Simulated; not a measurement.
# Al2O3: the cost of one run

Method: DFT PBE, scalar-relativistic, plane waves, PAW.

## (1) Starting point

Symmetry: C2/c, No. 15, monoclinic system. Conventional cell: a = 8.867 Å, b = 5.740 Å, c = 5.146 Å, α = 90.00°, β = 115.17°, γ = 90.00°. Al (site symmetry 1) has 5 O at 1.78 to 2.02 Å in its first shell of neighbours. O (site symmetry 1) is surrounded by 3 Al at 1.78 to 1.89 Å. Around O (site symmetry 2) lie 4 Al at 1.88 to 2.02 Å.

Structure file:

```cif
data_structure
_symmetry_space_group_name_H-M 'P 1'
_symmetry_Int_Tables_number 1
_cell_length_a 7.7091
_cell_length_b 7.7091
_cell_length_c 8.1423
_cell_angle_alpha 96.476
_cell_angle_beta 96.476
_cell_angle_gamma 96.240
_cell_volume 474.12
loop_
_atom_site_label
_atom_site_type_symbol
_atom_site_fract_x
_atom_site_fract_y
_atom_site_fract_z
_atom_site_occupancy
Al1 Al 0.74585 0.83847 0.16536 1
Al2 Al 0.24585 0.33847 0.16536 1
Al3 Al 0.74585 0.33847 0.66536 1
Al4 Al 0.24585 0.83847 0.66536 1
Al5 Al 0.25415 0.16153 0.83464 1
Al6 Al 0.75415 0.66153 0.83464 1
Al7 Al 0.25415 0.66153 0.33464 1
Al8 Al 0.75415 0.16153 0.33464 1
Al9 Al 0.08847 0.99585 0.16536 1
Al10 Al 0.58847 0.49585 0.16536 1
Al11 Al 0.08847 0.49585 0.66536 1
Al12 Al 0.58847 0.99585 0.66536 1
Al13 Al 0.91153 0.00415 0.83464 1
Al14 Al 0.41153 0.50415 0.83464 1
Al15 Al 0.91153 0.50415 0.33464 1
Al16 Al 0.41153 0.00415 0.33464 1
O1 O 0.91283 0.01887 0.28665 1
O2 O 0.41283 0.51887 0.28665 1
O3 O 0.91283 0.51887 0.78665 1
O4 O 0.41283 0.01887 0.78665 1
O5 O 0.89632 0.35368 0.50000 1
O6 O 0.39632 0.85368 0.50000 1
O7 O 0.89632 0.85368 0.00000 1
O8 O 0.39632 0.35368 0.00000 1
O9 O 0.23113 0.33717 0.71335 1
O10 O 0.73113 0.83717 0.71335 1
O11 O 0.23113 0.83717 0.21335 1
O12 O 0.73113 0.33717 0.21335 1
O13 O 0.08717 0.98113 0.71335 1
O14 O 0.58717 0.48113 0.71335 1
O15 O 0.08717 0.48113 0.21335 1
O16 O 0.58717 0.98113 0.21335 1
O17 O 0.10368 0.64632 0.50000 1
O18 O 0.60368 0.14632 0.50000 1
O19 O 0.10368 0.14632 0.00000 1
O20 O 0.60368 0.64632 0.00000 1
O21 O 0.76887 0.66283 0.28665 1
O22 O 0.26887 0.16284 0.28665 1
O23 O 0.76887 0.16283 0.78665 1
O24 O 0.26887 0.66283 0.78665 1
```

The runs take a perfect supercell of 40 atoms; the defect goes to fractional position (0.913, 0.019, 0.287).

## (2) The perfect supercell

The input, input.yaml:

```yaml
crystal:
  lattice:
    - [2.188552, -5.739793, -4.657857]
    - [2.188552, 5.739793, -4.657857]
    - [6.678403, 0.0, 4.657857]
  atoms:
    - { symbol: Al, position: [0.745852, 0.838466, 0.165362] }
    - { symbol: Al, position: [0.245852, 0.338466, 0.165362] }
    - { symbol: Al, position: [0.745852, 0.338466, 0.665362] }
    - { symbol: Al, position: [0.245852, 0.838466, 0.665362] }
    - { symbol: Al, position: [0.254148, 0.161534, 0.834638] }
    - { symbol: Al, position: [0.754147, 0.661534, 0.834638] }
    - { symbol: Al, position: [0.254146, 0.661533, 0.334637] }
    - { symbol: Al, position: [0.754147, 0.161533, 0.334637] }
    - { symbol: Al, position: [0.088466, 0.995853, 0.165362] }
    - { symbol: Al, position: [0.588466, 0.495852, 0.165362] }
    - { symbol: Al, position: [0.088466, 0.495853, 0.665362] }
    - { symbol: Al, position: [0.588466, 0.995852, 0.665362] }
    - { symbol: Al, position: [0.911534, 0.004148, 0.834638] }
    - { symbol: Al, position: [0.411534, 0.504148, 0.834638] }
    - { symbol: Al, position: [0.911533, 0.504147, 0.334637] }
    - { symbol: Al, position: [0.411533, 0.004147, 0.334637] }
    - { symbol: O, position: [0.912834, 0.018866, 0.286654] }
    - { symbol: O, position: [0.412834, 0.518866, 0.286654] }
    - { symbol: O, position: [0.912834, 0.518866, 0.786654] }
    - { symbol: O, position: [0.412834, 0.018866, 0.786654] }
    - { symbol: O, position: [0.896321, 0.353679, 0.5] }
    - { symbol: O, position: [0.396321, 0.853679, 0.5] }
    - { symbol: O, position: [0.896321, 0.853679, 0.0] }
    - { symbol: O, position: [0.396321, 0.353679, 0.0] }
    - { symbol: O, position: [0.231133, 0.337166, 0.713346] }
    - { symbol: O, position: [0.731134, 0.837166, 0.713346] }
    - { symbol: O, position: [0.231134, 0.837166, 0.213346] }
    - { symbol: O, position: [0.731133, 0.337166, 0.213346] }
    - { symbol: O, position: [0.087166, 0.981134, 0.713346] }
    - { symbol: O, position: [0.587165, 0.481134, 0.713346] }
    - { symbol: O, position: [0.087165, 0.481134, 0.213346] }
    - { symbol: O, position: [0.587166, 0.981134, 0.213346] }
    - { symbol: O, position: [0.103679, 0.646321, 0.5] }
    - { symbol: O, position: [0.603679, 0.146321, 0.5] }
    - { symbol: O, position: [0.103679, 0.146321, 0.0] }
    - { symbol: O, position: [0.603679, 0.646321, 0.0] }
    - { symbol: O, position: [0.768867, 0.662834, 0.286654] }
    - { symbol: O, position: [0.268866, 0.162835, 0.286654] }
    - { symbol: O, position: [0.768866, 0.162834, 0.786654] }
    - { symbol: O, position: [0.268867, 0.662835, 0.786654] }
basis:
  ecutwfc: 420
  fft_grid_basis: typed
kpoints:
  mp_grid: { grid: [2, 2, 2] }
hamiltonian:
  xc: pbe
  pseudopotentials: { kind: paw }
scf:
  occupations: { method: gaussian, width: 0.05 }
output:
  forces: true
  stress: false
  eigenvalues: true
  bader: false
  write_density: true
  volumetric_format: npy
```

Command:

```sh
> dft run input.yaml --threads 4 --pin off --max-ram 10240MiB --backend cpu --events-out ev --progress --plain --runs-dir out
```

Q: Estimate wall time and peak memory on 4 threads of Intel Xeon Platinum 8259CL at 2.50GHz (Skylake/Cascade Lake), shared host.

About 5.4 s, with a peak of 1.6 GiB.
